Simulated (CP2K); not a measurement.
**PBE/TZV2P-MOLOPT-PBE-GTH (core potential) run of CSeO (carbonyl selenide)**

Aim: the vertical singlet–triplet gap of CSeO (carbonyl selenide) at PBE/TZV2P-MOLOPT-PBE-GTH (core potential), from 2 runs. 

The calculation is run with CP2K 2026.2.

1 further run of the same task is left out (set aside as unsound or not needed).

**Experimental background.**

From NIST CCCBDB, for the gas: dipole moment 0.75 D.

How close the calculation comes is told below.

## (1) The structure to begin with

The species is CSeO (3 atoms), meant as a singlet with charge 0. SMILES: `O=C=[Se]`. Geometry: relaxed at PBE0-D4/def2-TZVP.

Bond lengths: O1–C2 1.149 Å, C2–Se3 1.707 Å. Angles: O1–C2–Se3 180.0°.

## (2) The energy at PBE/TZV2P-MOLOPT-PBE-GTH (core potential)

Input file mol.inp:

```
&GLOBAL
   PROJECT_NAME mol
   RUN_TYPE ENERGY
   PRINT_LEVEL MEDIUM
&END
&FORCE_EVAL
   METHOD Quickstep
   &DFT
      BASIS_SET_FILE_NAME BASIS_MOLOPT_UZH
      POTENTIAL_FILE_NAME POTENTIAL_UZH
      CHARGE 0
      MULTIPLICITY 1
      &QS
         METHOD GPW
         EPS_DEFAULT 1.0E-10
      &END
      &MGRID
         CUTOFF 400
         REL_CUTOFF 50
         NGRIDS 4
      &END
      &POISSON
         PERIODIC NONE
         POISSON_SOLVER MULTIPOLE
      &END
      &SCF
         SCF_GUESS ATOMIC
         EPS_SCF 1.0E-06
         MAX_SCF 30
         &OT ON
            MINIMIZER DIIS
            PRECONDITIONER FULL_ALL
         &END
         &OUTER_SCF
            EPS_SCF 1.0E-06
            MAX_SCF 5
         &END
      &END
      &XC
         &XC_FUNCTIONAL PBE
         &END
      &END
      &PRINT
         &MOMENTS
            PERIODIC F
            REFERENCE COM
            MAX_MOMENT 1
         &END
         &MO_CUBES
            NLUMO 5
            NHOMO -1
            WRITE_CUBE F
         &END
         &HIRSHFELD OFF
         &END
      &END
   &END
   &SUBSYS
      &CELL
         ABC [angstrom] 8.8 9.1 7.7
         PERIODIC NONE
      &END
      &COORD
         O     -0.819960     0.994920    -0.346520
         C     -0.114120     0.138480    -0.048230
         Se     0.934090    -1.133390     0.394750
      &END
      &TOPOLOGY
         &CENTER_COORDINATES
         &END
      &END
      &KIND O
         BASIS_SET TZV2P-MOLOPT-PBE-GTH-q6
         POTENTIAL GTH-PBE-q6
      &END
      &KIND C
         BASIS_SET TZV2P-MOLOPT-PBE-GTH-q4
         POTENTIAL GTH-PBE-q4
      &END
      &KIND Se
         BASIS_SET TZV2P-MOLOPT-PBE-GTH-q6
         POTENTIAL GTH-PBE-q6
      &END
   &END
&END
```

Launch:

```console
OMP_NUM_THREADS=1 cp2k.psmp -i mol.inp -o mol.out
```

The program printed:

```text
CP2K| version string:                                       CP2K version 2026.2
[...]
 GLOBAL| Method name                                                        CP2K
[...]
 GLOBAL| Run type                                                         ENERGY
[...]
 DFT| Spin restricted Kohn-Sham (RKS) calculation                            RKS
 DFT| Multiplicity                                                             1
[...]
 DFT| Charge                                                                   0
[...]
 FUNCTIONAL| PBE:
 QS| Method:                                                                 GPW
[...]
 QS| Density cutoff [a.u.]:                                                200.0
[...]
 QS| Relative density cutoff [a.u.]:                                        25.0
[...]
                             - Atoms:                                          3
[...]
                             - Spherical basis functions:                     87
[...]
 Number of electrons:                                                         16
[...]
     1 OT DIIS     0.15E+00    0.8     0.12998757       -29.6109334459 -2.96E+01
[...]
     4 OT DIIS     0.15E+00    0.8     0.00000046       -31.1200161942 -1.41E-09
  *** SCF run converged in     4 steps ***
[...]
  Overlap energy of the core charge distribution:               0.00000323743405
  Self energy of the core charge distribution:                -74.76879642116924
  Core Hamiltonian energy:                                     20.32097861545438
  Hartree energy:                                              30.52233844796901
  Exchange-correlation energy:                                 -7.19454007389541
  Total energy:                                               -31.12001619420722
[...]
                     Mulliken Population Analysis
 #  Atom  Element  Kind  Atomic population                           Net charge
       1     O        1          6.485279                             -0.485279
       2     C        2          3.464786                              0.535214
       3     Se       3          6.049935                             -0.049935
 # Total charge                             16.000000                  0.000000
[...]
  Dipole moment [Debye]
    X=  0.5040660E+00 Y= -0.6147020E+00 Z=  0.2126460E+00  Total=      0.8228970
[...]
 WARNING : did not converge in ot_eigensolver
 number of iterations          299  exceeded maximum
 current gradient / target gradient   2.7890785923651913E-004  /    1.0000000000000001E-005
[...]
 HOMO - LUMO gap [eV] :    4.971627
 ENERGY| Total FORCE_EVAL ( QS ) energy [hartree]            -31.120016194207224
[...]
```

It took 29 s on 1 thread of Arm Neoverse V1, shared host; peak memory 0.56 GiB.

## (3) The triplet at the same level

Input file job.inp:

```
&FORCE_EVAL
   METHOD QS
   &DFT
      BASIS_SET_FILE_NAME BASIS_MOLOPT_UZH
      POTENTIAL_FILE_NAME POTENTIAL_UZH
      CHARGE 0
      MULTIPLICITY 3
      SPIN_POLARIZED T
      &QS
         METHOD GPW
         EPS_DEFAULT 1.0E-10
      &END QS
      ! real-space grids
      &MGRID
         CUTOFF 400
         REL_CUTOFF 50
         NGRIDS 4
      &END MGRID
      ! isolated system
      &POISSON
         PERIODIC NONE
         POISSON_SOLVER MULTIPOLE
      &END POISSON
      &SCF
         SCF_GUESS ATOMIC
         EPS_SCF 1.0E-06
         MAX_SCF 30
         &OT ON
            MINIMIZER DIIS
            PRECONDITIONER FULL_SINGLE_INVERSE
         &END OT
         &OUTER_SCF
            EPS_SCF 1.0E-06
            MAX_SCF 5
         &END OUTER_SCF
      &END SCF
      &XC
         &XC_FUNCTIONAL PBE
         &END XC_FUNCTIONAL
      &END XC
      ! extra output
      &PRINT
         &MOMENTS
            PERIODIC F
            REFERENCE COM
            MAX_MOMENT 1
         &END MOMENTS
         &MO_CUBES
            NLUMO 5
            NHOMO -1
            WRITE_CUBE F
         &END MO_CUBES
         &HIRSHFELD OFF
         &END HIRSHFELD
      &END PRINT
   &END DFT
   ! structure
   &SUBSYS
      ! box in angstrom
      &CELL
         ABC [angstrom] 8.8 9.1 7.7
         PERIODIC NONE
      &END CELL
      &COORD
         O     -0.819960     0.994920    -0.346520
         C     -0.114120     0.138480    -0.048230
         Se     0.934090    -1.133390     0.394750
      &END COORD
      &TOPOLOGY
         &CENTER_COORDINATES
         &END CENTER_COORDINATES
      &END TOPOLOGY
      &KIND O
         BASIS_SET TZV2P-MOLOPT-PBE-GTH-q6
         POTENTIAL GTH-PBE-q6
      &END KIND
      &KIND C
         BASIS_SET TZV2P-MOLOPT-PBE-GTH-q4
         POTENTIAL GTH-PBE-q4
      &END KIND
      &KIND Se
         BASIS_SET TZV2P-MOLOPT-PBE-GTH-q6
         POTENTIAL GTH-PBE-q6
      &END KIND
   &END SUBSYS
&END FORCE_EVAL

&GLOBAL
   PROJECT job
   RUN_TYPE ENERGY
   PRINT_LEVEL MEDIUM
&END GLOBAL
```

Launch:

```console
OMP_NUM_THREADS=1 cp2k.psmp job.inp > job.out
```

The program printed:

```text
CP2K| version string:                                       CP2K version 2026.2
[...]
 GLOBAL| Method name                                                        CP2K
[...]
 GLOBAL| Run type                                                         ENERGY
[...]
 DFT| Spin unrestricted (spin-polarized) Kohn-Sham calculation               UKS
 DFT| Multiplicity                                                             3
[...]
 DFT| Charge                                                                   0
[...]
 FUNCTIONAL| PBE:
 QS| Method:                                                                 GPW
[...]
 QS| Density cutoff [a.u.]:                                                200.0
[...]
 QS| Relative density cutoff [a.u.]:                                        25.0
[...]
                             - Atoms:                                          3
[...]
                             - Spherical basis functions:                     87
[...]
 Number of electrons:                                                          9
[...]
     1 OT DIIS     0.80E-01    1.3     0.07868083       -29.5569561515 -2.96E+01
[...]
     1 OT DIIS     0.80E-01    2.6     0.00000075       -30.9554877949 -4.64E-09
  *** SCF run converged in     1 steps ***
[...]
  Overlap energy of the core charge distribution:               0.00000323743405
  Self energy of the core charge distribution:                -74.76879642116924
  Core Hamiltonian energy:                                     20.63502036903100
  Hartree energy:                                              30.42789624684015
  Exchange-correlation energy:                                 -7.24961122703636
  Total energy:                                               -30.95548779490041
[...]
                     Mulliken Population Analysis
 #  Atom  Element  Kind  Atomic population (alpha,beta) Net charge  Spin moment
       1     O        1         3.441250     3.079813    -0.521063     0.361437
       2     C        2         2.080593     1.500556     0.418850     0.580037
       3     Se       3         3.478157     2.419631     0.102212     1.058526
 # Total charge and spin        9.000000     7.000000     0.000000     2.000000
[...]
  Dipole moment [Debye]
    X=  0.1265308E+01 Y= -0.1535918E+01 Z=  0.5366147E+00  Total=      2.0610685
[...]
 HOMO - LUMO gap [eV] :    0.745960
 ENERGY| Total FORCE_EVAL ( QS ) energy [hartree]            -30.955487794900407
[...]
```

Wall time 3.3 min (1 thread of Arm Neoverse V1, shared host); peak memory 0.7 GiB.

## (4) Outcome

At PBE/TZV2P-MOLOPT-PBE-GTH (core potential):

| quantity | value |
| --- | --- |
| singlet: total energy | -31.12002 Eh |
| singlet: dipole moment | 0.82 D |
| singlet: HOMO energy | -6.84 eV |
| singlet: LUMO energy | -1.86 eV |
| singlet: HOMO–LUMO gap | 4.97 eV |
| triplet: total energy | -30.95549 Eh |
| triplet: dipole moment | 2.06 D |
| triplet: HOMO energy (highest over α and β) | -2.23 eV |
| triplet: ⟨S²⟩ | 2.006 |
| vertical energy of the triplet above the singlet | 4.477 eV |

In words: At this shape the triplet lies 4.48 eV (103 kcal/mol) above the singlet. At PBE/TZV2P-MOLOPT-PBE-GTH: The measured dipole moment is 0.75 D (NIST CCCBDB); the computed value is 0.07 D (10 %) too high.
